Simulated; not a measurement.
# Sn2Te3O: further runs on a relaxed guess, part 2 of 2

This session takes a relaxed cell of Sn2Te3O and sets out to compute bands, density of states and charges.

DFT PBE, scalar-relativistic, plane waves, PAW. Earlier steps stand in the parts before.

## 3. Changed: occupations.method fermi_dirac

The input, input.yaml:

```yaml
crystal:
  lattice:
    - [4.2612149849, 0.0, 0.0]
    - [0.0, 4.2612149849, 0.0]
    - [0.0, 0.0, 10.1538685425]
  atoms:
    - { symbol: Sn, position: [0.5, 0.5, 0.6938702506] }
    - { symbol: Sn, position: [0.0, 0.0, 0.4323475081] }
    - { symbol: Te, position: [0.5, 0.0, 0.9442359536] }
    - { symbol: Te, position: [0.0, 0.5, 0.9442359536] }
    - { symbol: Te, position: [0.5, 0.5, 0.3575784629] }
    - { symbol: O, position: [0.0, 0.0, 0.6277309113] }
basis:
  ecutwfc: 420
kpoints:
  mp_grid: { grid: [10, 10, 4] }
hamiltonian:
  xc: pbe
scf:
  occupations: { method: fermi_dirac, width: 0.1 }
output:
  forces: true
  eigenvalues: true
  stress: true
```

On the command line:

```console
> dft run input.yaml --threads 1 --pin off --max-ram 2560MiB --backend cpu --events-out ev --progress --plain --runs-dir out
```

Log:

```text
Warning: RAYON_NUM_THREADS=1 ignored (pool sized by the plan → 1); use --threads N
Engine: dft, x86_64-unknown-linux-gnu
Pseudopotentials: kind: paw
Pseudopotential: Sn, paw, valence charge 14, recommended cutoff 420 eV (normal), Sn.paw
Pseudopotential: Te, paw, valence charge 16, recommended cutoff 420 eV (normal), Te.paw
Pseudopotential: O, paw, valence charge 6, recommended cutoff 420 eV (normal), O.paw
Functional definition: PBE
  parameter kappa = 0.804
  parameter beta = 0.06672455060314922
  exchange = pbe_x(kappa = kappa, mu = beta*pi^2/3)
  correlation = pbe_c(beta = beta)
Crystal: 6 atoms, lattice volume = 184.373 Å³
Basis set: ecut = 420 eV, 3585 PW (Γ), exchange–correlation on 60×60×144 points (8 copies of the dense FFT grid, shifted against one another)
Bands: 50, of which v1, the nominal top of the filled ones, is band 41 counted from 1 (40 counted from 0)
Symmetry: 8 space group operations
Space group: P4mm (ITA 99), of the structure as read, at distance tolerance 5.7e-5 Å
k-points: 63 of 400 (time reversal used)
Non-local potential: Sn, projectors of the file, l = 0: 2, l = 1: 2, l = 2: 2, l = 3: 2
Non-local potential: Te, projectors of the file, l = 0: 2, l = 1: 2, l = 2: 2, l = 3: 2
Non-local potential: O, projectors of the file, l = 0: 2, l = 1: 2, l = 2: 1
PAW form: soft (Blöchl's): semilocal exchange-correlation on the pseudo side does not see the compensation charge
PAW one-centre angular grid: Sn, 590 points (default); XC on 64 Gauss nodes
PAW one-centre angular grid: Te, 590 points (default); XC on 64 Gauss nodes
PAW one-centre angular grid: O, 110 points (default); XC on 64 Gauss nodes
Initial density: superposition of atomic densities (neutral atoms: chi_scale 0, normalization atom), corrected by the library's trained network
Initial wavefunctions: pseudopotential atomic-orbital guess
Functional: x = pbe(κ = 0.804, μ = 0.2195149727645171), c = pbe(β = 0.06672455060314922)
SCF iter   1: F=—  HF=-33554.801787 eV  |F-HF|=—  |Δ(HF+E_count)|=         —  Δρ=3.86e-3  dr2=2.76e-1  ethr=1.77e-3  ⟨swp⟩=8.9  Hψ=13842  notcnv=0
preconditioner: auto → LDOS  [metal: Δε(μ)=0.020 eV  Ē_g=7.836 eV  σ=0.100 eV  W_gap=0.05  n_scr=46 (ndim 8)  ℏωp=15.0 eV  f_vac=0.093  D(μ)=1.44/eV (n_scr^D=2)  β→1.0]
SCF iter   2: F=—  HF=-33554.798660 eV  |F-HF|=—  |Δ(HF+E_count)|=   3.13e-3  Δρ=4.43e-3  dr2=2.95e-1  ethr=3.37e-4  ⟨swp⟩=3.1  Hψ=4949  notcnv=0  defer=49
SCF iter   3: F=—  HF=-33554.767016 eV  |F-HF|=—  |Δ(HF+E_count)|=   3.16e-2  Δρ=7.21e-4  dr2=2.88e-3  ethr=3.37e-4  ⟨swp⟩=2.1  Hψ=3811  notcnv=0  defer=49
SCF iter   4: F=—  HF=-33554.767075 eV  |F-HF|=—  |Δ(HF+E_count)|=   5.81e-5  Δρ=2.91e-4  dr2=2.29e-4  ethr=3.52e-6  ⟨swp⟩=2.7  Hψ=5296  notcnv=0  defer=44
SCF iter   5: F=—  HF=-33554.767032 eV  |F-HF|=—  |Δ(HF+E_count)|=   4.26e-5  Δρ=1.15e-4  dr2=4.25e-5  ethr=2.79e-7  ⟨swp⟩=2.0  Hψ=4747  notcnv=0  defer=44
SCF iter   6: F=—  HF=-33554.766842 eV  |F-HF|=—  |Δ(HF+E_count)|=   1.90e-4  Δρ=5.22e-5  dr2=6.39e-6  ethr=5.19e-8  ⟨swp⟩=2.0  Hψ=4443  notcnv=0  defer=44
SCF iter   7: F=—  HF=-33554.766841 eV  |F-HF|=—  |Δ(HF+E_count)|=   5.71e-7  Δρ=1.45e-5  dr2=4.78e-7  ethr=7.79e-9  ⟨swp⟩=2.0  Hψ=4924  notcnv=0  defer=44
SCF iter   8: F=-33554.766841 eV  HF=-33554.766841 eV  |F-HF|=2.48e-8  |Δ(HF+E_count)|=   4.98e-8  Δρ=4.12e-6  dr2=6.17e-8  ethr=1.22e-10  ⟨swp⟩=9.8  Hψ=13973  notcnv=0
SCF 1 converged in 8 iterations: F = -33554.766841 eV  dr2 = 6.17e-8
SCF converged after 8 iterations
Free energy (F): -33554.766841 eV
Harris-Foulkes:  -33554.766841 eV  (|F-HF|=2.48e-8)
Internal energy: -33554.702652 eV  (E = F + TS)
E sigma→0 (E₀):  -33554.734747 eV
Entropy (-TS):   -0.064189 eV (-10.698 meV/atom)
Fermi energy:    7.658442 eV
--- Per-component energies (eV) ---
  E_band       = -1093.724076
  E_kinetic    = 1082.205908
  E_local      = -7102.370209  (includes V_loc(G=0)·N_el)
  E_nonlocal   = -948.153167
  E_hartree    = 4174.284067
  E_xc         = -1210.504744
  E_vxc        = -596.135426  (∫ρ·V_xc dr)
  E_paw        = -22412.489315  (= ΣΔE_a)
  E_vpaw       = -1877.846884  (= ΣTr[D̂ρ^β])
  E_aug_tail   = 0.001765  (compensation charges beyond the density's cutoff)
  E_ewald      = -7137.676957
  E_smearing   = -0.064189  (= −TS)
  E_closure    = 0.000000  (closes the sum)
  Σ components = -33554.766841   (vs F -33554.766841, Δ=0.00e0)
--- Forces (eV/Å), atoms counted from 1 ---
  atom   1  Sn     0.00000000     0.00000000    -0.03794678
  atom   2  Sn     0.00000000     0.00000000    -0.02763241
  atom   3  Te    -0.00000000     0.00000000     0.01395376
  atom   4  Te     0.00000000     0.00000000     0.01395376
  atom   5  Te    -0.00000000     0.00000000     0.00756729
  atom   6  O      0.00000000     0.00000000     0.03024097
  max |Σ_I F_I| component: 1.37e-4 eV/Å
--- Stress (GPa, compression-positive) ---
       -0.019742       0.000000       0.000000
        0.000000      -0.019742       0.000000
        0.000000       0.000000       0.091366
  P = ⅓ Tr σ = 0.0173 GPa (0.173 kbar)
--- Band table (eV; the first three rows and the last of 63) ---
  k-point 0: bands = ["-29.6229", "-29.5693", "-29.5038", "-29.4478", "-29.4004", "-29.4004", "-29.3716", "-29.3706", "-29.3706", "-29.3073", "-29.1089", "-29.1085", "-29.0153", "-29.0153", "-28.9858", "-14.2812", "-14.2604", "-14.2604", "-14.2598", "-14.2541", "-13.9458", "-13.8052", "-13.8000", "-13.6713", "-13.6713", "-9.3049", "-5.8450", "-4.0016", "-0.6772", "0.4972", "2.0214", "3.4808", "3.4808", "4.3827", "4.7289", "4.7289", "5.5072", "5.8750", "5.9272", "5.9272", "7.9801", "9.5447", "10.0061", "10.0061", "10.9350", "10.9350", "11.3200", "11.5045", "12.6091", "12.6091"]
  k-point 1: bands = ["-29.6229", "-29.5693", "-29.5038", "-29.4478", "-29.4003", "-29.4003", "-29.3716", "-29.3706", "-29.3706", "-29.3073", "-29.1090", "-29.1085", "-29.0153", "-29.0153", "-28.9858", "-14.2812", "-14.2604", "-14.2604", "-14.2598", "-14.2541", "-13.9458", "-13.8052", "-13.8000", "-13.6713", "-13.6713", "-9.3049", "-5.8454", "-4.0013", "-0.6772", "0.5150", "2.0128", "3.4831", "3.4831", "4.1515", "4.7198", "4.7198", "5.6746", "5.9361", "5.9361", "6.1242", "7.9785", "9.2901", "10.0101", "10.0101", "10.9386", "10.9386", "11.1316", "11.3463", "12.5442", "12.5912"]
  k-point 2: bands = ["-29.6229", "-29.5693", "-29.5038", "-29.4478", "-29.4003", "-29.4003", "-29.3716", "-29.3706", "-29.3706", "-29.3073", "-29.1090", "-29.1085", "-29.0153", "-29.0153", "-28.9858", "-14.2812", "-14.2604", "-14.2604", "-14.2598", "-14.2541", "-13.9458", "-13.8052", "-13.8000", "-13.6713", "-13.6713", "-9.3049", "-5.8458", "-4.0010", "-0.6772", "0.5334", "2.0034", "3.4854", "3.4854", "3.9857", "4.7108", "4.7108", "5.7148", "5.9449", "5.9449", "6.4871", "7.9768", "8.9662", "10.0141", "10.0141", "10.8686", "10.9423", "10.9423", "11.3737", "12.5726", "12.5726"]
  k-point 62: bands = ["-29.5488", "-29.5488", "-29.5339", "-29.5339", "-29.4041", "-29.4031", "-29.3682", "-29.3678", "-29.3264", "-29.3264", "-29.1094", "-29.1064", "-29.0156", "-29.0156", "-28.9848", "-14.2673", "-14.2648", "-14.2648", "-14.2634", "-14.2518", "-13.9339", "-13.8206", "-13.7840", "-13.6749", "-13.6749", "-9.2082", "-3.3270", "-3.3270", "-2.8445", "0.3331", "1.3510", "1.8203", "2.6608", "2.9379", "2.9379", "4.5834", "4.5834", "5.2377", "5.9421", "5.9958", "5.9958", "9.7161", "10.1425", "10.1425", "11.8610", "11.8657", "11.8657", "12.0372", "12.3340", "12.5250"]
```

Run time: 22 s. Hardware: 1 thread of AMD EPYC 9R45 (Zen 5), shared host; peak memory 0.69 GiB.

| run | ending | energy change | pressure (GPa) | gap (eV) | force (eV/Å) | cycles | time |
| --- | --- | --- | --- | --- | --- | --- | --- |
| step 2 | converged | 0 | 0.0 | 0.00 | 0.00 | 11 | 2 min |
| variant | converged | -0.6 meV/atom (σ→0) | 0.0 | 0.00 | 0.04 | 8 | 22 s |

Changing the smearing moves the energy by -0.6 meV/atom (σ→0 values), and the largest force goes from 0.00 to 0.04 eV/Å.

## 4. Results

What follows sums up all 2 parts.

| quantity | value |
| --- | --- |
| gap | none (metal) |
| states at the Fermi level | 0.61 per eV per cell |
| Bader charges | Sn +0.96 to +0.98, Te -0.51 to -0.13, O -1.16 e |

In words: Bands cross the Fermi level: a metal at this level of theory. Of the projected weight within 0.25 eV of the Fermi level, the largest part is Te 5p (75 %). Charge transfer between the atoms is strong (Bader charges up to 1.2 e). Spin-orbit coupling is left out, which matters for the bands of Te.
